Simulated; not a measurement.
**SiO2: B on a Si site**

Aim: put B on a Si site into a supercell of SiO2, relax it, and see where its spin, its levels and any extra charge sit.

Method: DFT PBE, scalar-relativistic, plane waves, PAW.

## 1. The system as given

It takes space group P4_12_12 (No. 92, tetragonal). The conventional cell has a = 4.982 Å, b = 4.982 Å, c = 6.963 Å, α = 90.00°, β = 90.00°, γ = 90.00°. Around Si (site symmetry 2) lie 4 O at 1.60 to 1.61 Å. O (site symmetry 1) has 2 Si at 1.60 to 1.61 Å as nearest neighbours.

Structure file:

```
Si O
1.0
    -4.98200    4.98200    6.96300
     4.98200   -4.98200    6.96300
     4.98200    4.98200   -6.96300
Si O
16 32
Direct
  0.14949 0.14949 0.29897
  0.64948 0.64948 0.29897
  0.64948 0.14949 0.79897
  0.14949 0.64948 0.79897
  0.02448 0.22551 0.00000
  0.52448 0.72552 0.00000
  0.52448 0.22551 0.50000
  0.02448 0.72552 0.50000
  0.60052 0.10051 0.20103
  0.10051 0.60052 0.20103
  0.10051 0.10051 0.70103
  0.60052 0.60052 0.70103
  0.47552 0.27448 0.00000
  0.97552 0.77448 0.00000
  0.97552 0.27448 0.50000
  0.47552 0.77448 0.50000
  0.14080 0.20901 0.17168
  0.64080 0.70901 0.17168
  0.64080 0.20901 0.67168
  0.14080 0.70901 0.67168
  0.08401 0.41233 0.06821
  0.58401 0.91233 0.06821
  0.58401 0.41233 0.56821
  0.08401 0.91233 0.56821
  0.78733 0.21912 0.32832
  0.28733 0.71912 0.32832
  0.28733 0.21912 0.82832
  0.78733 0.71912 0.82832
  0.09412 0.26580 0.43179
  0.59412 0.76580 0.43179
  0.59412 0.26580 0.93179
  0.09412 0.76580 0.93179
  0.48420 0.15588 0.06821
  0.98420 0.65588 0.06821
  0.98420 0.15588 0.56821
  0.48420 0.65588 0.56821
  0.54099 0.10920 0.32832
  0.04099 0.60920 0.32832
  0.04099 0.10920 0.82832
  0.54099 0.60920 0.82832
  0.33767 0.16599 0.43179
  0.83767 0.66599 0.43179
  0.83767 0.16599 0.93179
  0.33767 0.66599 0.93179
  0.53088 0.46267 0.17168
  0.03088 0.96267 0.17168
  0.03088 0.46267 0.67168
  0.53088 0.96267 0.67168
```

The runs take a perfect supercell of 48 atoms; the defect goes to fractional position (0.149, 0.149, 0.299).

## 2. The perfect supercell

input.yaml reads:

```yaml
crystal:
  lattice:
    - [-4.982, 4.982, 6.963]
    - [4.982, -4.982, 6.963]
    - [4.982, 4.982, -6.963]
  atoms:
    - { symbol: Si, position: [0.149485, 0.149485, 0.29897] }
    - { symbol: Si, position: [0.649485, 0.649485, 0.29897] }
    - { symbol: Si, position: [0.649485, 0.149485, 0.79897] }
    - { symbol: Si, position: [0.149485, 0.649485, 0.79897] }
    - { symbol: Si, position: [0.024485, 0.225515, 0.0] }
    - { symbol: Si, position: [0.524485, 0.725515, 0.0] }
    - { symbol: Si, position: [0.524485, 0.225515, 0.5] }
    - { symbol: Si, position: [0.024485, 0.725515, 0.5] }
    - { symbol: Si, position: [0.600515, 0.100515, 0.20103] }
    - { symbol: Si, position: [0.100515, 0.600515, 0.20103] }
    - { symbol: Si, position: [0.100515, 0.100515, 0.70103] }
    - { symbol: Si, position: [0.600515, 0.600515, 0.70103] }
    - { symbol: Si, position: [0.475515, 0.274485, 0.0] }
    - { symbol: Si, position: [0.975515, 0.774485, 0.0] }
    - { symbol: Si, position: [0.975515, 0.274485, 0.5] }
    - { symbol: Si, position: [0.475515, 0.774485, 0.5] }
    - { symbol: O, position: [0.1408, 0.20901, 0.17168] }
    - { symbol: O, position: [0.6408, 0.70901, 0.17168] }
    - { symbol: O, position: [0.6408, 0.20901, 0.67168] }
    - { symbol: O, position: [0.1408, 0.70901, 0.67168] }
    - { symbol: O, position: [0.08401, 0.41233, 0.06821] }
    - { symbol: O, position: [0.58401, 0.91233, 0.06821] }
    - { symbol: O, position: [0.58401, 0.41233, 0.56821] }
    - { symbol: O, position: [0.08401, 0.91233, 0.56821] }
    - { symbol: O, position: [0.78733, 0.21912, 0.32832] }
    - { symbol: O, position: [0.28733, 0.71912, 0.32832] }
    - { symbol: O, position: [0.28733, 0.21912, 0.82832] }
    - { symbol: O, position: [0.78733, 0.71912, 0.82832] }
    - { symbol: O, position: [0.09412, 0.2658, 0.43179] }
    - { symbol: O, position: [0.59412, 0.7658, 0.43179] }
    - { symbol: O, position: [0.59412, 0.2658, 0.93179] }
    - { symbol: O, position: [0.09412, 0.7658, 0.93179] }
    - { symbol: O, position: [0.4842, 0.15588, 0.06821] }
    - { symbol: O, position: [0.9842, 0.65588, 0.06821] }
    - { symbol: O, position: [0.9842, 0.15588, 0.56821] }
    - { symbol: O, position: [0.4842, 0.65588, 0.56821] }
    - { symbol: O, position: [0.54099, 0.1092, 0.32832] }
    - { symbol: O, position: [0.04099, 0.6092, 0.32832] }
    - { symbol: O, position: [0.04099, 0.1092, 0.82832] }
    - { symbol: O, position: [0.54099, 0.6092, 0.82832] }
    - { symbol: O, position: [0.33767, 0.16599, 0.43179] }
    - { symbol: O, position: [0.83767, 0.66599, 0.43179] }
    - { symbol: O, position: [0.83767, 0.16599, 0.93179] }
    - { symbol: O, position: [0.33767, 0.66599, 0.93179] }
    - { symbol: O, position: [0.53088, 0.46267, 0.17168] }
    - { symbol: O, position: [0.03088, 0.96267, 0.17168] }
    - { symbol: O, position: [0.03088, 0.46267, 0.67168] }
    - { symbol: O, position: [0.53088, 0.96267, 0.67168] }
basis:
  ecutwfc: 420
  fft_grid_basis: typed
kpoints:
  mp_grid: { grid: [2, 2, 2] }
hamiltonian:
  xc: pbe
  pseudopotentials: { kind: paw }
scf:
  occupations: { method: gaussian, width: 0.05 }
output:
  forces: true
  stress: false
  eigenvalues: true
  bader: false
  write_density: true
  volumetric_format: npy
```

Run with:

```bash
dft run input.yaml --threads 4 --pin off --max-ram 10240MiB --backend cpu --events-out ev --progress --plain --runs-dir out
```

The log of the run, shortened:

```text
Warning: RAYON_NUM_THREADS=4 ignored (pool sized by the plan → 4); use --threads N
[...]
Pseudopotentials: kind: paw
Pseudopotential: Si, paw, valence charge 4, recommended cutoff 420 eV (normal), Si.paw
Pseudopotential: O, paw, valence charge 6, recommended cutoff 420 eV (normal), O.paw
Functional definition: PBE
[...]
Crystal: 48 atoms, lattice volume = 691.296 Å³
Basis set: ecut = 420 eV, 13539 PW (Γ), exchange–correlation on 144×144×144 points (8 copies of the dense FFT grid, shifted against one another)
Bands: 176, of which v1, the nominal top of the filled ones, is band 128 counted from 1 (127 counted from 0)
Symmetry: 32 space group operations
Space group: P41212 (ITA 92), of the structure as read, at distance tolerance 8.8e-5 Å
[...]
SCF iter   6: F=-28384.996529 eV  HF=-28384.996529 eV  |F-HF|=2.26e-8  |Δ(HF+E_count)|=   1.96e-6  Δρ=1.54e-6  dr2=1.29e-8  ethr=3.91e-11  ⟨swp⟩=9.8  Hψ=2735  notcnv=0
[...]
SCF converged after 6 iterations
Free energy (F): -28384.996529 eV
[...]
E sigma→0 (E₀):  -28384.996529 eV
Fermi energy:    4.228281 eV
[...]
--- Forces (eV/Å), atoms counted from 1 ---
  atom   1  Si     0.09944011     0.09944011    -0.00000000
  atom   2  Si     0.09944011     0.09944011    -0.00000000
  atom   3  Si     0.09944011     0.09944011    -0.00000000
  atom   4  Si     0.09944011     0.09944011    -0.00000000
  atom   5  Si    -0.09944011     0.09944011     0.00000000
  atom   6  Si    -0.09944011     0.09944011     0.00000000
  atom   7  Si    -0.09944011     0.09944011     0.00000000
  atom   8  Si    -0.09944011     0.09944011     0.00000000
[...]
--- Band table (eV) ---
[...]
```

Wall time 13 s (4 threads of Arm Neoverse N1, shared host); peak memory 2.4 GiB.

## 3. Relaxing the defect cell


input.yaml: that of step 2 with these lines changed.

```diff
@@ -6,3 +6,3 @@
   atoms:
-    - { symbol: Si, position: [0.149485, 0.149485, 0.29897] }
+    - { symbol: B, position: [0.1502335185, 0.1506966749, 0.2993335671], spin: 0.5 }
     - { symbol: Si, position: [0.649485, 0.649485, 0.29897] }
@@ -10,5 +10,5 @@
     - { symbol: Si, position: [0.149485, 0.649485, 0.79897] }
-    - { symbol: Si, position: [0.024485, 0.225515, 0.0] }
+    - { symbol: Si, position: [0.0286232171, 0.2281075053, 0.0005987828] }
     - { symbol: Si, position: [0.524485, 0.725515, 0.0] }
-    - { symbol: Si, position: [0.524485, 0.225515, 0.5] }
+    - { symbol: Si, position: [0.5188055014, 0.2246718031, 0.4998174632] }
     - { symbol: Si, position: [0.024485, 0.725515, 0.5] }
@@ -19,6 +19,6 @@
     - { symbol: Si, position: [0.475515, 0.274485, 0.0] }
-    - { symbol: Si, position: [0.975515, 0.774485, 0.0] }
-    - { symbol: Si, position: [0.975515, 0.274485, 0.5] }
+    - { symbol: Si, position: [0.9699988846, 0.7704528877, -0.0059413105] }
+    - { symbol: Si, position: [0.978291157, 0.2770174542, 0.5003846959] }
     - { symbol: Si, position: [0.475515, 0.774485, 0.5] }
-    - { symbol: O, position: [0.1408, 0.20901, 0.17168] }
+    - { symbol: O, position: [0.139980965, 0.208072587, 0.1670666312], spin: 0.5 }
     - { symbol: O, position: [0.6408, 0.70901, 0.17168] }
@@ -34,3 +34,3 @@
     - { symbol: O, position: [0.78733, 0.71912, 0.82832] }
-    - { symbol: O, position: [0.09412, 0.2658, 0.43179] }
+    - { symbol: O, position: [0.096830132, 0.2645539784, 0.4352406113], spin: 0.5 }
     - { symbol: O, position: [0.59412, 0.7658, 0.43179] }
@@ -46,3 +46,3 @@
     - { symbol: O, position: [0.54099, 0.6092, 0.82832] }
-    - { symbol: O, position: [0.33767, 0.16599, 0.43179] }
+    - { symbol: O, position: [0.3356763446, 0.1655694754, 0.4341043808], spin: 0.5 }
     - { symbol: O, position: [0.83767, 0.66599, 0.43179] }
@@ -51,5 +51,7 @@
     - { symbol: O, position: [0.53088, 0.46267, 0.17168] }
-    - { symbol: O, position: [0.03088, 0.96267, 0.17168] }
+    - { symbol: O, position: [0.0352739539, 0.9634227818, 0.1756543807], spin: 0.5 }
     - { symbol: O, position: [0.03088, 0.46267, 0.67168] }
     - { symbol: O, position: [0.53088, 0.96267, 0.67168] }
+magnetization:
+  spin_polarized: true
 basis:
@@ -67,5 +69,10 @@
   stress: false
-  eigenvalues: true
+  eigenvalues: false
   bader: false
-  write_density: true
+  write_density: false
   volumetric_format: npy
+  populations: true
+relax:
+  adjacent_minimum: "off"
+  max_steps: 25
+  f_tol: 0.05
```

Run with:

```bash
dft run input.yaml --threads 4 --pin off --max-ram 10240MiB --backend cpu --events-out ev --progress --plain --runs-dir out
```

The log of the run:

```text
settings of this run that can trade accuracy for cost: output.eigenvalues: false. Do not mix this run's numbers with those of runs without the same settings; the input reference describes each key
Warning: RAYON_NUM_THREADS=4 ignored (pool sized by the plan → 4); use --threads N
Engine: dft, aarch64-unknown-linux-gnu
Pseudopotentials: kind: paw
Pseudopotential: B, paw, valence charge 3, recommended cutoff 420 eV (normal), B.paw
Pseudopotential: Si, paw, valence charge 4, recommended cutoff 420 eV (normal), Si.paw
Pseudopotential: O, paw, valence charge 6, recommended cutoff 420 eV (normal), O.paw
Functional definition: PBE
  parameter kappa = 0.804
  parameter beta = 0.06672455060314922
  exchange = pbe_x(kappa = kappa, mu = beta*pi^2/3)
  correlation = pbe_c(beta = beta)
Crystal: 48 atoms, lattice volume = 691.296 Å³
Basis set: ecut = 420 eV, 13539 PW (Γ), exchange–correlation on 144×144×144 points (8 copies of the dense FFT grid, shifted against one another)
Bands: 177, of which v1, the nominal top of the filled ones, is band 128 counted from 1 (127 counted from 0)
Symmetry: 1 space group operations
Space group: P1 (ITA 1), of the structure as read, at distance tolerance 8.8e-5 Å
Magnetic group: BNS 1.1 (UNI 1), of the structure as read, at distance tolerance 8.8e-5 Å
k-points: 8
Non-local potential: B, projectors of the file, l = 0: 2, l = 1: 2, l = 2: 1
Non-local potential: Si, projectors of the file, l = 0: 2, l = 1: 2, l = 2: 2
Non-local potential: O, projectors of the file, l = 0: 2, l = 1: 2, l = 2: 1
PAW form: soft (Blöchl's): semilocal exchange-correlation on the pseudo side does not see the compensation charge
PAW one-centre angular grid: B, 110 points (default); XC on 64 Gauss nodes
PAW one-centre angular grid: Si, 110 points (default); XC on 64 Gauss nodes
PAW one-centre angular grid: O, 110 points (default); XC on 64 Gauss nodes
Initial density: superposition of atomic densities (chi_scale 0.1, normalization cell, long waves kept (reshape's long-wave potential 0.08 eV rms))
Starting moments: Σ|m| = 2.5 μB on 5 of 48 sites
Initial wavefunctions: pseudopotential atomic-orbital guess
Functional: x = pbe(κ = 0.804, μ = 0.2195149727645171), c = pbe(β = 0.06672455060314922)
SCF iter   1: F=—  HF=-27927.288145 eV  |F-HF|=—  |Δ(HF+E_count)|=         —  Δρ=6.42e-2 (↑6.08e-2 ↓6.42e-2)  dr2=9.63e1  dr2_m=6.57e-1  M=1.000 μB ∫|m|=1.127 μB  β_m=0.30  ethr=3.10e-3  ⟨swp⟩=6.0  Hψ=12312  notcnv=0  defer=219
preconditioner: auto → Resta (q_TF=auto, 2.310 Å⁻¹)  ε∞=2.6  [insulator: Δε(μ)=0.070 eV  Ē_g=18.014 eV  σ=0.050 eV  W_gap=0.68  n_scr=136 (ndim 8)  ℏωp=22.6 eV  f_vac=0.122  D(μ)=4.93/eV (n_scr^D=14)  ε∞_Penn≈2.6]
spin=Collinear: Resta preconditioning applied to the charge; magnetization (m = ρ↑ − ρ↓) channel mixes plain (no charge-response kernel on spin).
SCF iter   2: F=—  HF=-27903.986551 eV  |F-HF|=—  |Δ(HF+E_count)|=    2.33e1  Δρ=3.14e-2 (↑2.75e-2 ↓3.14e-2)  dr2=2.12e1  dr2_m=4.18e-1  M=1.000 μB ∫|m|=1.121 μB  β_m=0.30  ethr=3.10e-3  ⟨swp⟩=3.0  Hψ=5512  notcnv=0  defer=674
SCF iter   3: F=—  HF=-27900.127906 eV  |F-HF|=—  |Δ(HF+E_count)|=    3.86e0  Δρ=2.46e-2 (↑1.60e-2 ↓2.46e-2)  dr2=7.52e0  dr2_m=4.90e-1  M=1.000 μB ∫|m|=1.136 μB  β_m=0.30  ethr=3.10e-3  ⟨swp⟩=2.8  Hψ=5201  notcnv=0  defer=674
SCF iter   4: F=—  HF=-27899.556653 eV  |F-HF|=—  |Δ(HF+E_count)|=   5.71e-1  Δρ=1.36e-2 (↑1.21e-2 ↓1.36e-2)  dr2=2.00e0  dr2_m=1.31e-1  M=0.940 μB ∫|m|=1.032 μB  β_m=0.30  ethr=2.95e-3  ⟨swp⟩=2.4  Hψ=3047  notcnv=0  defer=674
SCF iter   5: F=—  HF=-27899.621221 eV  |F-HF|=—  |Δ(HF+E_count)|=   6.46e-2  Δρ=1.13e-2 (↑5.53e-3 ↓1.13e-2)  dr2=1.62e0  dr2_m=1.67e-1  M=1.000 μB ∫|m|=1.092 μB  β_m=0.30  ethr=7.86e-4  ⟨swp⟩=2.2  Hψ=4931  notcnv=0  defer=674
SCF iter   6: F=—  HF=-27899.573149 eV  |F-HF|=—  |Δ(HF+E_count)|=   4.81e-2  Δρ=3.61e-3 (↑3.03e-3 ↓3.61e-3)  dr2=1.72e-1  dr2_m=3.11e-2  M=1.000 μB ∫|m|=1.077 μB  β_m=0.30  ethr=6.34e-4  ⟨swp⟩=2.0  Hψ=3136  notcnv=0  defer=674
[... 117 lines left out ...]
    - { symbol: O, position: [0.6168306808323603, 0.21591972532760587, 0.661918646925824] }
    - { symbol: O, position: [0.16247813277279888, 0.7017698535963527, 0.6766151751081438] }
    - { symbol: O, position: [0.08681750867561555, 0.4109038706192776, 0.07205861663921395] }
    - { symbol: O, position: [0.5834669123344222, 0.9089413548327312, 0.06424041559826449] }
    - { symbol: O, position: [0.5514777174742884, 0.4073509959182483, 0.541300408389719] }
    - { symbol: O, position: [0.11424712602647562, 0.9193107454990992, 0.5931499563386663] }
    - { symbol: O, position: [0.7871641948488256, 0.21773757375727318, 0.3228898061269039] }
    - { symbol: O, position: [0.29059365025460865, 0.7191420170080618, 0.32824332583798926] }
    - { symbol: O, position: [0.28648463249330536, 0.24372440460961478, 0.848652274809094] }
    - { symbol: O, position: [0.7876553566400663, 0.704626300543687, 0.8109525868995779] }
    - { symbol: O, position: [0.08962988398008649, 0.24852348100400698, 0.3943330051398871] }
    - { symbol: O, position: [0.6090627162494358, 0.7813244149467478, 0.4643745677860798] }
    - { symbol: O, position: [0.5938191061201552, 0.2871750172032486, 0.9429358586877168] }
    - { symbol: O, position: [0.09856145983956949, 0.7528709718403108, 0.9239115761581945] }
    - { symbol: O, position: [0.4803562069780295, 0.15541783152042776, 0.06394558069618214] }
    - { symbol: O, position: [0.9854436356618661, 0.6597984642408748, 0.07103905572733321] }
    - { symbol: O, position: [0.9893314654847066, 0.1339959861924824, 0.5411623833632534] }
    - { symbol: O, position: [0.4790941774231251, 0.6742553227775838, 0.5936543333341946] }
    - { symbol: O, position: [0.5345559093472834, 0.10511904304355543, 0.32229743517743015] }
    - { symbol: O, position: [0.03788050645443, 0.609089285658086, 0.32814291778675553] }
    - { symbol: O, position: [0.02323512166371311, 0.10608302814894366, 0.8106645150763803] }
    - { symbol: O, position: [0.5626805992646555, 0.6054840974254247, 0.8493383413975428] }
    - { symbol: O, position: [0.30466926163613833, 0.1465940453658486, 0.3955847318740544] }
    - { symbol: O, position: [0.8553282008946206, 0.6825714506370729, 0.4639439789851647] }
    - { symbol: O, position: [0.8256727840388144, 0.17136457256614332, 0.924163877119411] }
    - { symbol: O, position: [0.349237966898436, 0.6558119333522121, 0.942914265514694] }
    - { symbol: O, position: [0.5423701090725156, 0.475716567131002, 0.20011169812069235] }
    - { symbol: O, position: [0.02481300394160113, 0.9653412153991355, 0.1539445324287898] }
    - { symbol: O, position: [0.045369749420389516, 0.44606214495587354, 0.6618442056027507] }
    - { symbol: O, position: [0.514454995301433, 0.9750728231675816, 0.6766711612308522] }
--- Löwdin populations: 48 sites ---
  site symbol       q [e]    m [muB]
     0      B      2.3574    -0.0217
     1     Si      2.1985    -0.0000
     2     Si      2.1955    -0.0005
     3     Si      2.1955    -0.0005
     4     Si      2.2008    -0.0062
     5     Si      2.1992    -0.0001
     6     Si      2.2018    -0.0062
     7     Si      2.1979    -0.0002
     8     Si      2.1952    -0.0014
     9     Si      2.1945    -0.0018
    10     Si      2.1964    -0.0012
    11     Si      2.1963    -0.0012
    12     Si      2.1992    -0.0001
    13     Si      2.2007    -0.0063
    14     Si      2.2019    -0.0061
    15     Si      2.1979    -0.0002
    16      O      6.5631     0.1793
    17      O      6.7898     0.0002
    18      O      6.7893     0.0105
    19      O      6.7902     0.0015
    20      O      6.7811     0.0294
    21      O      6.7903     0.0019
    22      O      6.7825     0.0220
    23      O      6.7887     0.0032
    24      O      6.7811     0.0267
    25      O      6.7902     0.0034
    26      O      6.7891     0.0011
    27      O      6.7821     0.0239
    28      O      6.5459     0.2167
    29      O      6.7894     0.0002
    30      O      6.7905     0.0017
    31      O      6.7902     0.0059
    32      O      6.7902     0.0018
    33      O      6.7810     0.0293
    34      O      6.7827     0.0212
    35      O      6.7886     0.0031
    36      O      6.7811     0.0264
    37      O      6.7902     0.0035
    38      O      6.7822     0.0235
    39      O      6.7892     0.0012
    40      O      6.5450     0.2191
    41      O      6.7894     0.0002
    42      O      6.7905     0.0058
    43      O      6.7905     0.0017
    44      O      6.7898     0.0002
    45      O      6.5617     0.1828
    46      O      6.7893     0.0107
    47      O      6.7904     0.0015
  spilling = 0.013356 (of n_electrons = 255.000000)
settings of this run that can trade accuracy for cost: output.eigenvalues: false. Do not mix this run's numbers with those of runs without the same settings; the input reference describes each key
```

It took 8.9 min on 4 threads of Arm Neoverse N1, shared host; peak memory 3.4 GiB.

| step | energy from step 1 (eV) | largest force component (eV/Å) |
| --- | --- | --- |
| 1 | 0.000 | 3.989 |
| 2 | -1.195 | 2.029 |
| 3 | -1.635 | 0.910 |
| 4 | -1.782 | 0.244 |
| 5 | -1.806 | 0.028 |
| 6 | -1.806 | 0.028 |

(Continued in part 2 of 3.)
